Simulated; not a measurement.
# H₂ on a Mo(111) slab cut from the Im-3m phase: a line through a two-coordinate scan

One line of a two-coordinate grid on H₂ on a Mo(111) slab cut from the Im-3m phase (6 atoms of substrate and one adsorbate in a 1 × 1 cell): height of the H2 axis above the plane of Mo6 is varied, at distance H7-H8 = 0.915 Å.

The COD entry's cell or inner coordinates are ideal or old and differ from later refinements, so a difference from it is no clean test against experiment.

Method: DFT PBE, scalar-relativistic, plane waves, PAW.

7 further runs of the same task are left out: 1 that didn't finish, 6 set aside as unsound or not needed.

## 1. Starting point

Symmetry: Cm, No. 8, monoclinic system. Conventional cell: a = 7.742 Å, b = 4.470 Å, c = 22.260 Å, α = 90.00°, β = 90.00°, γ = 90.00°. Around Mo (site symmetry m) lie 4 Mo at 2.66 to 2.74 Å. Mo (site symmetry m) is surrounded by 7 Mo at 2.56 to 2.74 Å. Mo (site symmetry m) has 7 Mo at 2.43 to 2.74 Å as nearest neighbours. Mo (site symmetry m) has 13 Mo at 2.66 to 3.11 Å as nearest neighbours. Around Mo (site symmetry m) lie 1 H at 2.06 Å. Around Mo (site symmetry m) lie 1 H at 1.37 Å. H (site symmetry m) has 1 H at 0.92 Å as nearest neighbours.

Structure file:

```xyz
8
Lattice="4.4696 0.0000 0.0000 -2.2348 3.8708 0.0000 0.0000 0.0000 22.2596" Properties=species:S:1:pos:R:3 pbc="T T T"
Mo    2.2348    1.2903    4.0000
Mo    0.0000    2.5805    4.9123
Mo    0.0000    0.0000    5.8247
Mo    2.2348    1.2903    6.6567
Mo    0.0000    2.5805    7.4686
Mo    0.0000    0.0000    8.2596
H     0.0000    0.8328    9.3496
H     0.0000    1.7478    9.3496
```

This is the geometry of the first run shown, built on a cell relaxed beforehand with the same method.

## 2. Plan of the line

Atoms count from 1 in the order of the input.

H2 lies flat over one site of a rigid substrate while its bond length and height are varied.

The axes are (1) distance H7-H8: 8 values from 0.650 to 2.608 Å; (2) height of the H2 axis above the plane of Mo6: 9 values from 0.45 to 3.60 Å.

Nothing else is relaxed. Points are written as (first, second).

## 3. Grid point (0.915 Å, 1.09 Å)

A dipole layer in the vacuum cancels the field that periodic copies would set up if the slab's two faces differ.

File input.yaml:

```yaml
crystal:
  lattice:
    - [4.4695765307, 0.0, 0.0]
    - [-2.2347882654, 3.8707668198, 0.0]
    - [0.0, 0.0, 22.2595805625]
  atoms:
    - { symbol: Mo, position: [0.6666666667, 0.3333333333, 0.1796979053] }
    - { symbol: Mo, position: [0.3333333333, 0.6666666667, 0.2206846834] }
    - { symbol: Mo, position: [0.0, 0.0, 0.2616714615] }
    - { symbol: Mo, position: [0.6666666667, 0.3333333333, 0.2990466905] }
    - { symbol: Mo, position: [0.3333333333, 0.6666666667, 0.3355225568] }
    - { symbol: Mo, position: [0.0, 0.0, 0.3710573314] }
    - { symbol: H, position: [0.1075698493, 0.2151396985, 0.4200250106] }
    - { symbol: H, position: [0.2257634841, 0.4515269682, 0.4200250106] }
basis:
  ecutwfc: 420
kpoints:
  mp_grid: { grid: [6, 6, 1] }
hamiltonian:
  xc: pbe
  pseudopotentials: { kind: paw, paw: { folder: soft_1 } }
scf:
  occupations: { method: gaussian, width: 0.1 }
output:
  forces: true
  eigenvalues: true
  write_density: true
  write_potential: true
  elf: true
  volumetric_format: npy
efield:
  axis: 3
  dipole_correction: true
  ramp_width: 0.04
```

The run is started by

```console
> dft run input.yaml --threads 1 --pin off --max-ram 3072MiB --backend cpu --events-out ev --progress --plain --runs-dir out
```

Standard output, shortened:

```text
Warning: RAYON_NUM_THREADS=1 ignored (pool sized by the plan → 1); use --threads N
[...]
Pseudopotentials: kind: paw
Pseudopotential: Mo, paw, valence charge 14, recommended cutoff 420 eV (normal), <dir>
Pseudopotential: H, paw, valence charge 1, recommended cutoff 420 eV (normal), <dir>
Functional definition: PBE
[...]
Crystal: 8 atoms, lattice volume = 385.106 Å³
Basis set: ecut = 420 eV, 7521 PW (Γ), exchange–correlation on 60×60×300 points (8 copies of the dense FFT grid, shifted against one another)
Bands: 52, of which v1, the nominal top of the filled ones, is band 43 counted from 1 (42 counted from 0)
Symmetry: 2 space group operations
Space group: Cm (ITA 8), of the structure as read, at distance tolerance 7.3e-5 Å
k-points: 13 of 36 (time reversal used)
[...]
SCF iter   1: F=—  HF=-29765.152712 eV  |F-HF|=—  |Δ(HF+E_count)|=         —  Δρ=5.66e-2  dr2=4.13e1  ethr=3.10e-3  p=-0.000 e·Å  D=-2.52e-8 V/Å  ΔV_dip=0.00 eV  dr2_dipole=4.72e0  V_vac-E_F(+/−)=6.07/6.07 eV  ⟨swp⟩=7.8  Hψ=3211  notcnv=0
[...]
SCF iter  12: F=-29759.294633 eV  HF=-29759.294633 eV  |F-HF|=7.31e-8  |Δ(HF+E_count)|=   2.15e-7  Δρ=3.11e-6  dr2=8.92e-8  ethr=1.16e-10  p=-0.039 e·Å  D=-1.83e-2 V/Å  ΔV_dip=0.41 eV  dr2_dipole=3.56e-9  V_vac-E_F(+/−)=3.96/3.56 eV  ⟨swp⟩=26.0  Hψ=6373  notcnv=0
[...]
WARN: The input density's exchange-correlation potential varies sharply where the density is thin. Do not read a vacuum level from v_tot or v_xc, or from such a field of the output density. On a cell that repeats whose density bears no net charge and no dipole along the vacuum's axis use [...]
SCF converged after 12 iterations
Free energy (F): -29759.294633 eV
[...]
E sigma→0 (E₀):  -29759.274375 eV
Entropy (-TS):   -0.040518 eV (-5.065 meV/atom)
Fermi energy:    2.397023 eV
Dipole field:    D = -0.018322 V/Å  (p = -0.038993 e·Å, saw-weighted, corrected)
Work function:   Φ+ = 3.9639 eV   Φ− = 3.5561 eV
Levels:          The Fermi level and band energies are counted from a zero that moves with the ramp; work functions are not
[...]
--- Forces (eV/Å), atoms counted from 1 ---
  atom   1  Mo     0.00000000    -0.00616355     1.82646023
  atom   2  Mo     0.00000000    -0.24357956    -0.68124152
  atom   3  Mo    -0.00000000     0.32002684    -2.01426687
  atom   4  Mo     0.00000000    -0.06996581    -0.59117944
  atom   5  Mo    -0.00000000     0.45628776    -0.19208384
  atom   6  Mo     0.00000000    -5.21962091    -5.97908947
  atom   7  H     -0.00000000     4.66875464     8.30732909
  atom   8  H     -0.00000000     0.09421631    -0.67603948
[...]
--- Band table (eV; the first three rows and the last of 13) ---
[...]
```

Wall time 36 s (1 thread of Arm Neoverse V2, shared host); peak memory 0.54 GiB.

This gives work function 3.96 eV (top face), 3.56 eV (bottom face); dipole along +c -0.039 e·Å per cell.

Axes a, b and c in the maps are those of this run's conventional cell (a, b, c = 7.742, 4.470, 22.260 Å).

Density in a lattice plane of the grid's cell (edges 7.74 and 22.26 Å, at 0.000 of the third edge), which holds Mo and H.

Ten even steps from '0' (0.00 e/Å³) to '9' (6.75 e/Å³):
```
00000000
00000000
00000000
00000000
00000000
00000000
00000000
00000000
00000000
00000000
00000000
51000000
80370000
20020940
91130000
00260620
00000310
00000000
00000000
00000000
```
Columns run along the first of these edges and rows up along the second, over one cell in 8 and 20 even steps from the bottom left corner. Atoms in the plane (fractional): Mo at (0.67, 0.18), Mo at (0.33, 0.22), Mo at (0.00, 0.26), Mo at (0.67, 0.30), Mo at (0.33, 0.34), Mo at (0.00, 0.37), H at (0.11, 0.42), H at (0.23, 0.42).

ELF in the same plane.

Values, 12 rows by 6 columns:
```
0.00 0.00 0.00 0.00 0.00 0.00
0.00 0.00 0.00 0.00 0.00 0.00
0.00 0.00 0.00 0.00 0.00 0.00
0.00 0.00 0.00 0.00 0.00 0.00
0.00 0.00 0.00 0.00 0.00 0.00
0.04 0.02 0.02 0.02 0.00 0.01
0.44 0.95 0.54 0.35 0.07 0.07
0.56 0.29 0.37 0.29 0.62 0.35
0.54 0.27 0.64 0.28 0.35 0.26
0.19 0.28 0.17 0.35 0.57 0.15
0.03 0.05 0.13 0.07 0.08 0.04
0.00 0.00 0.00 0.00 0.00 0.00
```
Columns run along the first of these edges and rows up along the second, over one cell in 6 and 12 even steps from the bottom left corner. Atoms in the plane (fractional): Mo at (0.67, 0.18), Mo at (0.33, 0.22), Mo at (0.00, 0.26), Mo at (0.67, 0.30), Mo at (0.33, 0.34), Mo at (0.00, 0.37), H at (0.11, 0.42), H at (0.23, 0.42).

Both are smooth fields of the valence electrons: close to the nuclei they are not physical.

Outside the cores ELF peaks at 0.99 at H; 0.51 between the atoms, 1.7 Å from Mo.

## 4. Point (0.915 Å, 1.41 Å)

Changes to input.yaml since step 3:

```diff
@@ -12,4 +12,4 @@
     - { symbol: Mo, position: [0.0, 0.0, 0.3710573314] }
-    - { symbol: H, position: [0.1075698493, 0.2151396985, 0.4200250106] }
-    - { symbol: H, position: [0.2257634841, 0.4515269682, 0.4200250106] }
+    - { symbol: H, position: [0.1075698493, 0.2151396985, 0.4344008431] }
+    - { symbol: H, position: [0.2257634841, 0.4515269682, 0.4344008431] }
 basis:
@@ -26,6 +26,2 @@
   eigenvalues: true
-  write_density: true
-  write_potential: true
-  elf: true
-  volumetric_format: npy
 efield:
```

The run is started by

```console
> dft run input.yaml --threads 1 --pin off --max-ram 3072MiB --backend cpu --events-out ev --progress --plain --runs-dir out
```

Standard output, shortened:

```text
[...]
SCF converged after 12 iterations
Free energy (F): -29760.709150 eV
[...]
E sigma→0 (E₀):  -29760.691528 eV
Entropy (-TS):   -0.035245 eV (-4.406 meV/atom)
Fermi energy:    2.467409 eV
Dipole field:    D = -0.019027 V/Å  (p = -0.040494 e·Å, saw-weighted, corrected)
Work function:   Φ+ = 3.8852 eV   Φ− = 3.4616 eV
Levels:          The Fermi level and band energies are counted from a zero that moves with the ramp; work functions are not
[...]
--- Forces (eV/Å), atoms counted from 1 ---
  atom   1  Mo     0.00000000    -0.05237526     1.65842502
  atom   2  Mo     0.00000000    -0.12195492    -0.43646804
  atom   3  Mo    -0.00000000     0.13854906    -1.98133745
  atom   4  Mo    -0.00000000     0.07310147    -0.60135706
  atom   5  Mo    -0.00000000     0.35974003     0.22785467
  atom   6  Mo     0.00000000    -1.02142403    -0.87836353
  atom   7  H     -0.00000000     1.47699258     2.98913714
  atom   8  H      0.00000000    -0.85265277    -0.97797750
[...]
--- Band table (eV; the first three rows and the last of 13) ---
[...]
```

It took 26 s on 1 thread of Arm Neoverse V2, shared host; peak memory 0.53 GiB.

From the log: work function 3.89 eV (top face), 3.46 eV (bottom face); dipole along +c -0.040 e·Å per cell.

## 5. Point (0.915 Å, 2.05 Å)

Changes to input.yaml since step 4:

```diff
@@ -12,4 +12,4 @@
     - { symbol: Mo, position: [0.0, 0.0, 0.3710573314] }
-    - { symbol: H, position: [0.1075698493, 0.2151396985, 0.4344008431] }
-    - { symbol: H, position: [0.2257634841, 0.4515269682, 0.4344008431] }
+    - { symbol: H, position: [0.1075698493, 0.2151396985, 0.4631525079] }
+    - { symbol: H, position: [0.2257634841, 0.4515269682, 0.4631525079] }
 basis:
```

The run is started by

```console
> dft run input.yaml --threads 1 --pin off --max-ram 3072MiB --backend cpu --events-out ev --progress --plain --runs-dir out
```

Standard output, shortened:

```text
Warning: RAYON_NUM_THREADS=1 ignored (pool sized by the plan → 1); use --threads N
[...]
[... 4 set-up lines as earlier in the session ...]
[...]
Crystal: 8 atoms, lattice volume = 385.106 Å³
Basis set: ecut = 420 eV, 7521 PW (Γ), exchange–correlation on 60×60×300 points (8 copies of the dense FFT grid, shifted against one another)
Bands: 52, of which v1, the nominal top of the filled ones, is band 43 counted from 1 (42 counted from 0)
[... 2 set-up lines as earlier in the session ...]
k-points: 13 of 36 (time reversal used)
[...]
SCF converged after 12 iterations
Free energy (F): -29760.926259 eV
[...]
E sigma→0 (E₀):  -29760.903122 eV
Entropy (-TS):   -0.046275 eV (-5.784 meV/atom)
Fermi energy:    2.553687 eV
Dipole field:    D = -0.007658 V/Å  (p = -0.016298 e·Å, saw-weighted, corrected)
Work function:   Φ+ = 3.6605 eV   Φ− = 3.4900 eV
Levels:          The Fermi level and band energies are counted from a zero that moves with the ramp; work functions are not
[...]
--- Forces (eV/Å), atoms counted from 1 ---
  atom   1  Mo     0.00000000    -0.09172759     1.48001502
  atom   2  Mo    -0.00000000     0.02406544    -0.16769978
  atom   3  Mo     0.00000000    -0.04589508    -1.65532647
  atom   4  Mo    -0.00000000     0.19208748    -0.38958124
  atom   5  Mo    -0.00000000     0.24691432     0.14119548
  atom   6  Mo    -0.00000000     0.07803148     0.84263003
  atom   7  H     -0.00000000     2.10422528     0.22612369
  atom   8  H      0.00000000    -2.50770625    -0.47743644
[...]
--- Band table (eV; the first three rows and the last of 13) ---
[...]
```

Wall time 26 s (1 thread of Arm Neoverse V2, shared host); peak memory 0.53 GiB.

Read from this run: work function 3.66 eV (top face), 3.49 eV (bottom face); dipole along +c -0.016 e·Å per cell.

## 6. The run at (0.915 Å, 2.60 Å)

Changes to input.yaml since step 5:

```diff
@@ -12,4 +12,4 @@
     - { symbol: Mo, position: [0.0, 0.0, 0.3710573314] }
-    - { symbol: H, position: [0.1075698493, 0.2151396985, 0.4631525079] }
-    - { symbol: H, position: [0.2257634841, 0.4515269682, 0.4631525079] }
+    - { symbol: H, position: [0.1075698493, 0.2151396985, 0.4878609699] }
+    - { symbol: H, position: [0.2257634841, 0.4515269682, 0.4878609699] }
 basis:
```

The run is started by

```console
> dft run input.yaml --threads 1 --pin off --max-ram 3072MiB --backend cpu --events-out ev --progress --plain --runs-dir out
```

Standard output, shortened:

```text
[...]
SCF converged after 12 iterations
Free energy (F): -29760.830869 eV
[...]
E sigma→0 (E₀):  -29760.805998 eV
Entropy (-TS):   -0.049742 eV (-6.218 meV/atom)
Fermi energy:    2.564168 eV
Dipole field:    D = -0.002428 V/Å  (p = -0.005168 e·Å, saw-weighted, corrected)
Work function:   Φ+ = 3.5978 eV   Φ− = 3.5438 eV
Levels:          The Fermi level and band energies are counted from a zero that moves with the ramp; work functions are not
[...]
--- Forces (eV/Å), atoms counted from 1 ---
  atom   1  Mo     0.00000000    -0.05304468     1.45622429
  atom   2  Mo    -0.00000000     0.03167308    -0.15437286
  atom   3  Mo     0.00000000    -0.03656568    -1.44338399
  atom   4  Mo    -0.00000000     0.09815924    -0.19165124
  atom   5  Mo    -0.00000000     0.10277630     0.05396078
  atom   6  Mo    -0.00000000     0.02874156     0.35771337
  atom   7  H     -0.00000000     3.04012651     0.06829513
  atom   8  H      0.00000000    -3.21186344    -0.14683883
[...]
--- Band table (eV; the first three rows and the last of 13) ---
[...]
```

Run time: 24 s. Hardware: 1 thread of Arm Neoverse V2, shared host; peak memory 0.53 GiB.

This gives work function 3.60 eV (top face), 3.54 eV (bottom face); dipole along +c -0.005 e·Å per cell.

## 7. Grid point (0.915 Å, 3.00 Å)

Changes to input.yaml since step 6:

```diff
@@ -12,4 +12,4 @@
     - { symbol: Mo, position: [0.0, 0.0, 0.3710573314] }
-    - { symbol: H, position: [0.1075698493, 0.2151396985, 0.4878609699] }
-    - { symbol: H, position: [0.2257634841, 0.4515269682, 0.4878609699] }
+    - { symbol: H, position: [0.1075698493, 0.2151396985, 0.5058307604] }
+    - { symbol: H, position: [0.2257634841, 0.4515269682, 0.5058307604] }
 basis:
```

The run is started by

```console
> dft run input.yaml --threads 1 --pin off --max-ram 3072MiB --backend cpu --events-out ev --progress --plain --runs-dir out
```

Standard output, shortened:

```text
[...]
SCF converged after 12 iterations
Free energy (F): -29760.815256 eV
[...]
E sigma→0 (E₀):  -29760.789361 eV
Entropy (-TS):   -0.051791 eV (-6.474 meV/atom)
Fermi energy:    2.525077 eV
Dipole field:    D = -0.003140 V/Å  (p = -0.006684 e·Å, saw-weighted, corrected)
Work function:   Φ+ = 3.6618 eV   Φ− = 3.5919 eV
Levels:          The Fermi level and band energies are counted from a zero that moves with the ramp; work functions are not
[...]
--- Forces (eV/Å), atoms counted from 1 ---
  atom   1  Mo     0.00000000    -0.02523285     1.45646178
  atom   2  Mo    -0.00000000     0.01689119    -0.18819299
  atom   3  Mo     0.00000000    -0.01681662    -1.37125319
  atom   4  Mo    -0.00000000     0.04392593    -0.12643408
  atom   5  Mo    -0.00000000     0.04659761     0.05178734
  atom   6  Mo    -0.00000000     0.00964647     0.19127484
  atom   7  H     -0.00000000     3.31621066     0.04812007
  atom   8  H      0.00000000    -3.39121959    -0.06182067
[...]
--- Band table (eV; the first three rows and the last of 13) ---
[...]
```

Run time: 25 s. Hardware: 1 thread of Arm Neoverse V2, shared host; peak memory 0.53 GiB.

Read from this run: work function 3.66 eV (top face), 3.59 eV (bottom face); dipole along +c -0.007 e·Å per cell.

## 8. The run at (0.915 Å, 3.60 Å)

Changes to input.yaml since step 7:

```diff
@@ -12,4 +12,4 @@
     - { symbol: Mo, position: [0.0, 0.0, 0.3710573314] }
-    - { symbol: H, position: [0.1075698493, 0.2151396985, 0.5058307604] }
-    - { symbol: H, position: [0.2257634841, 0.4515269682, 0.5058307604] }
+    - { symbol: H, position: [0.1075698493, 0.2151396985, 0.5327854462] }
+    - { symbol: H, position: [0.2257634841, 0.4515269682, 0.5327854462] }
 basis:
```

The run is started by

```console
> dft run input.yaml --threads 1 --pin off --max-ram 3072MiB --backend cpu --events-out ev --progress --plain --runs-dir out
```

Standard output, shortened:

```text
Warning: RAYON_NUM_THREADS=1 ignored (pool sized by the plan → 1); use --threads N
[...]
[... 4 set-up lines as earlier in the session ...]
[...]
Crystal: 8 atoms, lattice volume = 385.106 Å³
Basis set: ecut = 420 eV, 7521 PW (Γ), exchange–correlation on 60×60×300 points (8 copies of the dense FFT grid, shifted against one another)
Bands: 52, of which v1, the nominal top of the filled ones, is band 43 counted from 1 (42 counted from 0)
[... 2 set-up lines as earlier in the session ...]
k-points: 13 of 36 (time reversal used)
[...]
SCF converged after 12 iterations
Free energy (F): -29760.812362 eV
[...]
E sigma→0 (E₀):  -29760.786086 eV
Entropy (-TS):   -0.052552 eV (-6.569 meV/atom)
Fermi energy:    2.468493 eV
Dipole field:    D = -0.006738 V/Å  (p = -0.014341 e·Å, saw-weighted, corrected)
Work function:   Φ+ = 3.7770 eV   Φ− = 3.6270 eV
Levels:          The Fermi level and band energies are counted from a zero that moves with the ramp; work functions are not
[...]
--- Forces (eV/Å), atoms counted from 1 ---
  atom   1  Mo     0.00000000    -0.00690469     1.45972452
  atom   2  Mo    -0.00000000     0.00489170    -0.21815311
  atom   3  Mo     0.00000000    -0.00428090    -1.33929931
  atom   4  Mo    -0.00000000     0.01139428    -0.09611018
  atom   5  Mo    -0.00000000     0.01285832     0.05726735
  atom   6  Mo    -0.00000000     0.00311044     0.13910587
  atom   7  H     -0.00000000     3.44326757     0.02055528
  atom   8  H      0.00000000    -3.46433663    -0.02310754
[...]
--- Band table (eV; the first three rows and the last of 13) ---
[...]
```

It took 25 s on 1 thread of Arm Neoverse V2, shared host; peak memory 0.53 GiB.

From the log: work function 3.78 eV (top face), 3.63 eV (bottom face); dipole along +c -0.014 e·Å per cell.

## 9. What came out

| height of the H2 axis above the plane of Mo6 (Å) | step | energy (eV) | slope (eV per Å) |
| --- | --- | --- | --- |
| 1.09 | 3 | 1.68 | −7.6 |
| 1.41 | 4 | 0.27 | −2.0 |
| 1.73 | – | 0.00 | −0.1 |
| 2.05 | 5 | 0.050 | 0.3 |
| 2.60 | 6 | 0.15 | 0.1 |
| 3.00 | 7 | 0.16 | 0.0 |
| 3.60 | 8 | 0.16 | 0.0 |

Energies count from the lowest point of the line. Rows without a step come from runs not printed here or follow by symmetry. Slopes come from the forces (and the stress, where the cell changes), not from differences of energies.

**Reading.** The lowest point of the line is at 1.73 Å. The highest point computed, at 1.09 Å, lies 1.68 eV above the lowest. This is one cut through a surface in two coordinates; the map's lowest point lies off it. The runs have no spin polarisation; an open-shell atom or a torn bond's fragment regains its moment more than about 2.3 Å from its partners, so points where that holds lie too high, by up to some tenths of an eV; an intact closed-shell molecule is not affected.
